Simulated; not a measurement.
# FGeH5OSi2: one molecule under many settings, part 2 of 2

Gaussian basis; the settings change from run to run. The steps go on from the part before.

### 7 B97M-V/def2-SVPD

This run has charge -1, multiplicity 2, finite nuclei, the search for lower states set to off.

Input file in.yaml:

```yaml
crystal:
  periodic: [false, false, false]
  atoms:
    - {symbol: O, position_ang: [-1.245914, 0.552447, 2.088100]}
    - {symbol: Ge, position_ang: [0.193473, 0.558607, 1.040977]}
    - {symbol: Si, position_ang: [0.303533, -1.378775, -0.433949]}
    - {symbol: Si, position_ang: [0.322461, 0.729661, -1.330631]}
    - {symbol: F, position_ang: [-0.588656, 1.349073, -2.491713]}
    - {symbol: H, position_ang: [-1.998161, 0.125357, 1.670629]}
    - {symbol: H, position_ang: [1.286094, 1.202290, 1.906847]}
    - {symbol: H, position_ang: [1.192248, -2.549865, -0.669263]}
    - {symbol: H, position_ang: [-1.111058, -1.819154, -0.255302]}
    - {symbol: H, position_ang: [1.729080, 1.179160, -1.522693]}
basis:
  gaussian: {orbitals: def2-SVPD, nuclear_model: gaussian}
total_charge: -1
magnetization: {spin_polarized: true, initial_magnetization: 1}
hamiltonian: {xc: {name: B97M-V}}
scf: {lower_state_search: off}
output: {forces: true}
```

Run with:

```bash
dft run in.yaml --threads 4 --pin off --events-out ev --progress --plain --max-ram 10444MiB
```

The log of the run, cut to the lines that bear on the results:

```text
Functional definition: B97M-V
  name "B97M-V"
  cite "Mardirossian & Head-Gordon, J. Chem. Phys. 142, 074111 (2015) doi:10.1063/1.4907719"
  cite "Becke, J. Chem. Phys. 107, 8554 (1997) doi:10.1063/1.475007"
  cite "Vydrov & Van Voorhis, J. Chem. Phys. 133, 244103 (2010) doi:10.1063/1.3521275"
  # Of w^i u^j: cxij and so on, Table III.
[...]
  gx(w, u) = cx00 + cx01*u + cx02*u^2 + (cx10 + cx11*u)*w
  gss(w, u) = css00 + css02*u^2 + css10*w + (css32*w^3 + css42*w^4)*u^2
  gos(w, u) = cos00 + cos01*u + cos03*u^3 + cos10*w + cos32*w^3*u^2
[...]
      + integral(e_c_pw_mod_opposite_spin*gos(b97_w_opposite, b97_u_opposite)) + vv10(b, c)
[...]
1555 factors; their error is unknown
[...]
mean field -77088.15172928 eV, -2832.9373238251 hartree, gradient 9.8e-6 eV, S^2 0.753362; 0 other end points of the search recorded, 0 dependent functions left out
[...]
Atom 1 at     0.193473     0.558607     1.040977 Å, force     1.091643    -0.697872    -1.819892 eV/Å
Atom 2 at     0.303533    -1.378775    -0.433949 Å, force    -0.020104     1.332844     0.515765 eV/Å
Atom 3 at     0.322461     0.729661    -1.330631 Å, force     0.644843    -1.278131     2.568963 eV/Å
Atom 4 at    -0.588656     1.349073    -2.491713 Å, force    -1.148614     1.215465    -1.872901 eV/Å
Atom 5 at    -1.998161     0.125357     1.670629 Å, force    -0.006626    -0.020160    -0.179679 eV/Å
Atom 6 at     1.286094     1.202290     1.906847 Å, force     0.041962    -0.017066     0.432277 eV/Å
Atom 7 at     1.192248    -2.549865    -0.669263 Å, force     0.263265    -0.593124     0.061001 eV/Å
Atom 8 at    -1.111058    -1.819154    -0.255302 Å, force    -0.168533    -0.661902    -0.296657 eV/Å
Atom 9 at     1.729080     1.179160    -1.522693 Å, force     0.231096     0.239055    -0.511900 eV/Å
Dipole moment:     0.100298    -0.008737     0.075878 e Å
Checks for a lower state left out: stability, starts, cluster_reference, orbital_swaps, neighbouring_geometries, increment
```

Wall time 4.7 s (4 threads of Intel Xeon 6975P-C, shared host).

Largest force 2.941 eV/Å, ⟨S²⟩ 0.753.

### 8 revPBE0/cc-pVTZ-DK

Options: multiplicity 3, D3(BJ) dispersion, the search for lower states set to off.

Edit in.yaml of step 7 so:

```diff
@@ -14,6 +14,5 @@
 basis:
-  gaussian: {orbitals: def2-SVPD, nuclear_model: gaussian}
-total_charge: -1
-magnetization: {spin_polarized: true, initial_magnetization: 1}
-hamiltonian: {xc: {name: B97M-V}}
+  gaussian: {orbitals: cc-pVTZ-DK}
+magnetization: {spin_polarized: true, initial_magnetization: 2}
+hamiltonian: {xc: {name: revPBE0}, dispersion: d3bj}
 scf: {lower_state_search: off}
```

Launched as before.

The log of the run, cut to the lines that bear on the results:

```text
Functional definition: revPBE0
  name "revPBE0"
  cite "Zhang & Yang, Phys. Rev. Lett. 80, 890 (1998) doi:10.1103/PhysRevLett.80.890"
  cite "Adamo & Barone, J. Chem. Phys. 110, 6158 (1999) doi:10.1063/1.478522"
  cite "Perdew, Burke & Ernzerhof, Phys. Rev. Lett. 77, 3865 (1996) doi:10.1103/PhysRevLett.77.3865"
[...]
1601 factors; their error is unknown
[...]
mean field -77740.51589428 eV, -2856.9112647005 hartree, gradient 7.0e-6 eV, S^2 2.010443; 0 other end points of the search recorded, 0 dependent functions left out
[...]
reference -77740.51594098 eV, -2856.9112664167 hartree; 42, 40 occupied and 199, 201 virtual orbitals, 1601 factors
Total energy: -77741.03435640 eV, -2856.9303178319 hartree
Relativity: scalar
Atom 0 at    -1.245914     0.552447     2.088100 Å, force    -0.181152     0.598390     0.176018 eV/Å
Atom 1 at     0.193473     0.558607     1.040977 Å, force     0.779490    -0.193917     1.017188 eV/Å
Atom 2 at     0.303533    -1.378775    -0.433949 Å, force    -0.791275     0.986181    -1.034927 eV/Å
Atom 3 at     0.322461     0.729661    -1.330631 Å, force     0.591074    -1.897305    -0.269814 eV/Å
Atom 4 at    -0.588656     1.349073    -2.491713 Å, force    -0.421644     0.741388    -0.377009 eV/Å
Atom 5 at    -1.998161     0.125357     1.670629 Å, force    -0.007377    -0.032661    -0.138157 eV/Å
Atom 6 at     1.286094     1.202290     1.906847 Å, force    -0.155359    -0.166084     0.403543 eV/Å
Atom 7 at     1.192248    -2.549865    -0.669263 Å, force     0.383749    -0.087125     0.539073 eV/Å
Atom 8 at    -1.111058    -1.819154    -0.255302 Å, force     0.076790    -0.477159    -0.064616 eV/Å
Atom 9 at     1.729080     1.179160    -1.522693 Å, force    -0.274297     0.528291    -0.251299 eV/Å
Dipole moment:     0.115648    -0.214735     0.072272 e Å
Checks for a lower state left out: stability, starts, cluster_reference, orbital_swaps, neighbouring_geometries, increment
```

Run time: 5.5 s. Hardware: 4 threads of Intel Xeon 6975P-C, shared host; peak memory 0.97 GiB.

Largest force 2.005 eV/Å, dipole 1.22 D, ⟨S²⟩ 2.010.

### 9 r2SCAN0/aug-pcseg-2

Set apart from the defaults: charge +1, multiplicity 2, atoms shaken by 0.15 Å, a grid of angular degree 23, D3(BJ) with three-body dispersion.

Input file in.yaml:

```yaml
crystal:
  periodic: [false, false, false]
  atoms:
    - {symbol: O, position_ang: [-1.212165, 0.536689, 1.768715]}
    - {symbol: Ge, position_ang: [0.191389, 0.376289, 0.971023]}
    - {symbol: Si, position_ang: [0.299377, -1.452903, -0.246672]}
    - {symbol: Si, position_ang: [0.221536, 0.815666, -1.401142]}
    - {symbol: F, position_ang: [-0.522942, 1.167880, -2.519237]}
    - {symbol: H, position_ang: [-1.766523, 0.522089, 1.597434]}
    - {symbol: H, position_ang: [1.103550, 1.284625, 1.983763]}
    - {symbol: H, position_ang: [1.265590, -2.552256, -0.594595]}
    - {symbol: H, position_ang: [-1.030744, -1.694323, -0.259826]}
    - {symbol: H, position_ang: [1.810657, 1.313962, -1.525697]}
basis:
  gaussian: {orbitals: aug-pcseg-2, final_grid: {core_spheres: 8, valence_spheres: 7, degree: 23}}
total_charge: 1
magnetization: {spin_polarized: true, initial_magnetization: 1}
hamiltonian: {xc: {name: r2SCAN0}, dispersion: d3bjatm}
output: {forces: true}
```

Same command.

The log of the run, cut to the lines that bear on the results:

```text
Functional definition: r2SCAN0
  name "r2SCAN0"
  cite "Bursch, Neugebauer, Ehlert & Grimme, J. Chem. Phys. 156, 134105 (2022) doi:10.1063/5.0086040"
  cite "Furness, Kaplan, Ning, Perdew & Sun, J. Phys. Chem. Lett. 11, 8208 (2020) doi:10.1021/acs.jpclett.0c02405"
  cite "Furness, Kaplan, Ning, Perdew & Sun, J. Phys. Chem. Lett. 11, 9248 (2020) doi:10.1021/acs.jpclett.0c03077"
  parent r2scan
[...]
1864 factors; their error is unknown
[...]
mean field -77097.35448485 eV, -2833.2755188543 hartree, gradient 8.4e-6 eV, S^2 0.763058; 2 other end points of the search recorded, 0 dependent functions left out
[...]
reference -77097.35450608 eV, -2833.2755196346 hartree; 41, 40 occupied and 325, 326 virtual orbitals, 1864 factors
Total energy: -77097.44499962 eV, -2833.2788452107 hartree
Atom 0 at    -1.212165     0.536689     1.768715 Å, force    83.944219     2.744003    28.682002 eV/Å
Atom 1 at     0.191389     0.376289     0.971023 Å, force     4.028521     1.979420     1.905546 eV/Å
Atom 2 at     0.299377    -1.452903    -0.246672 Å, force     3.101502    -1.026567    -1.190360 eV/Å
Atom 3 at     0.221536     0.815666    -1.401142 Å, force     9.178700    -2.245126     7.897647 eV/Å
Atom 4 at    -0.522942     1.167880    -2.519237 Å, force    -6.354767     2.823199    -8.816663 eV/Å
Atom 5 at    -1.766523     0.522089     1.597434 Å, force   -88.016005    -2.510869   -26.905680 eV/Å
Atom 6 at     1.103550     1.284625     1.983763 Å, force    -0.386773    -0.860552    -1.517456 eV/Å
Atom 7 at     1.265590    -2.552256    -0.594595 Å, force    -0.290142     0.590023     0.016239 eV/Å
Atom 8 at    -1.030744    -1.694323    -0.259826 Å, force    -2.986248    -0.796215    -0.136524 eV/Å
Atom 9 at     1.810657     1.313962    -1.525697 Å, force    -2.219007    -0.697317     0.065249 eV/Å
Dipole moment:     0.174014    -0.373045    -0.343809 e Å
```

Wall time 23 s (4 threads of Intel Xeon 6975P-C, shared host); peak memory 2.3 GiB.

Largest force 92.071 eV/Å, ⟨S²⟩ 0.763.

### 10 PBEsol/def2-TZVPD

Set apart from the defaults: D3(BJ) dispersion.

Input file in.yaml:

```yaml
crystal:
  periodic: [false, false, false]
  atoms:
    - {symbol: O, position_ang: [-1.245914, 0.552447, 2.088100]}
    - {symbol: Ge, position_ang: [0.193473, 0.558607, 1.040977]}
    - {symbol: Si, position_ang: [0.303533, -1.378775, -0.433949]}
    - {symbol: Si, position_ang: [0.322461, 0.729661, -1.330631]}
    - {symbol: F, position_ang: [-0.588656, 1.349073, -2.491713]}
    - {symbol: H, position_ang: [-1.998161, 0.125357, 1.670629]}
    - {symbol: H, position_ang: [1.286094, 1.202290, 1.906847]}
    - {symbol: H, position_ang: [1.192248, -2.549865, -0.669263]}
    - {symbol: H, position_ang: [-1.111058, -1.819154, -0.255302]}
    - {symbol: H, position_ang: [1.729080, 1.179160, -1.522693]}
basis:
  gaussian: {orbitals: def2-TZVPD}
hamiltonian: {xc: {name: PBEsol}, dispersion: d3bj}
output: {forces: true}
```

Same command.

The log of the run, cut to the lines that bear on the results:

```text
Functional definition: PBEsol
  name "PBEsol"
  cite "Perdew et al., Phys. Rev. Lett. 100, 136406 (2008) doi:10.1103/PhysRevLett.100.136406"
  cite "Perdew, Burke & Ernzerhof, Phys. Rev. Lett. 77, 3865 (1996) doi:10.1103/PhysRevLett.77.3865"
  parent pbesol
[...]
1559 factors; their error is unknown
[...]
mean field -77016.47121215 eV, -2830.3031134072 hartree, gradient 2.7e-5 eV, S^2 0.000000; 0 other end points of the search recorded, 0 dependent functions left out
[...]
reference -77016.47127725 eV, -2830.3031157997 hartree; 41, 41 occupied and 224, 224 virtual orbitals, 1559 factors
Total energy: -77016.58776828 eV, -2830.3073967663 hartree
Atom 0 at    -1.245914     0.552447     2.088100 Å, force     0.328469     0.305578     0.516935 eV/Å
Atom 1 at     0.193473     0.558607     1.040977 Å, force     0.062519    -0.036713    -0.291774 eV/Å
Atom 2 at     0.303533    -1.378775    -0.433949 Å, force     0.101626     0.206783    -0.014622 eV/Å
Atom 3 at     0.322461     0.729661    -1.330631 Å, force     0.001726    -0.222910     0.325669 eV/Å
Atom 4 at    -0.588656     1.349073    -2.491713 Å, force    -0.240077     0.173312    -0.340021 eV/Å
Atom 5 at    -1.998161     0.125357     1.670629 Å, force    -0.515437    -0.305343    -0.314780 eV/Å
Atom 6 at     1.286094     1.202290     1.906847 Å, force     0.103224     0.064612     0.123501 eV/Å
Atom 7 at     1.192248    -2.549865    -0.669263 Å, force     0.127465    -0.209753    -0.043729 eV/Å
Atom 8 at    -1.111058    -1.819154    -0.255302 Å, force    -0.197384    -0.045579     0.051556 eV/Å
Atom 9 at     1.729080     1.179160    -1.522693 Å, force     0.227868     0.070014    -0.012734 eV/Å
Dipole moment:     0.091547    -0.208423    -0.014835 e Å
```

It took 2.1 s on 4 threads of Intel Xeon 6975P-C, shared host.

Largest force 0.684 eV/Å, dipole 1.10 D.

### 11 The runs in one table

| level | charge | multiplicity | geometry | functions | energy (eV) | time |
| --- | --- | --- | --- | --- | --- | --- |
| B2GP-PLYP/cc-pVDZ | -1 | 2 | shaken | 116 | -77087.880 | 22 s |
| CAM-B3LYP/cc-pVTZ | 0 | 1 | relaxed | 241 | -77125.876 | 3.7 s |
| PBE/def2-TZVPD | 0 | 1 | relaxed | 265 | -77101.588 | 8.5 s |
| B3LYP5/aug-cc-pVTZ | 0 | 1 | relaxed | 366 | -77117.408 | 14 s |
| r2SCAN0/STO-3G | 0 | 1 | shaken | 51 | -76214.052 | 1.2 s |
| B97M-V/def2-SVPD | -1 | 2 | relaxed | 172 | -77088.152 | 4.7 s |
| revPBE0/cc-pVTZ-DK | 0 | 3 | relaxed | 241 | -77741.034 | 5.5 s |
| r2SCAN0/aug-pcseg-2 | 1 | 2 | shaken | 366 | -77097.445 | 23 s |
| PBEsol/def2-TZVPD | 0 | 1 | relaxed | 265 | -77016.588 | 2.1 s |

### 12 Results

The summary covers parts 1 to 2.

| quantity | value |
| --- | --- |
| runs | 9 |
| quickest | r2SCAN0/STO-3G, 1.2 s |
| slowest | r2SCAN0/aug-pcseg-2, 23 s |
| spread of total energies, same state and geometry | 109.3 eV |
| dipole, same state and geometry | 1.10 to 1.26 D |

In words: r2SCAN0/aug-pcseg-2 took 19 times as long as r2SCAN0/STO-3G. The jobs differ in tasks and options as well as level. The totals spread over 109 eV; they can't be compared across methods or bases. At the PBE0-D4/def2-TZVP geometry and in the same state, the sound runs without point charges leave forces up to 0.68 eV/Å (PBEsol/def2-TZVPD). At that geometry and state the dipole changes by 15 % between the lowest and highest value.
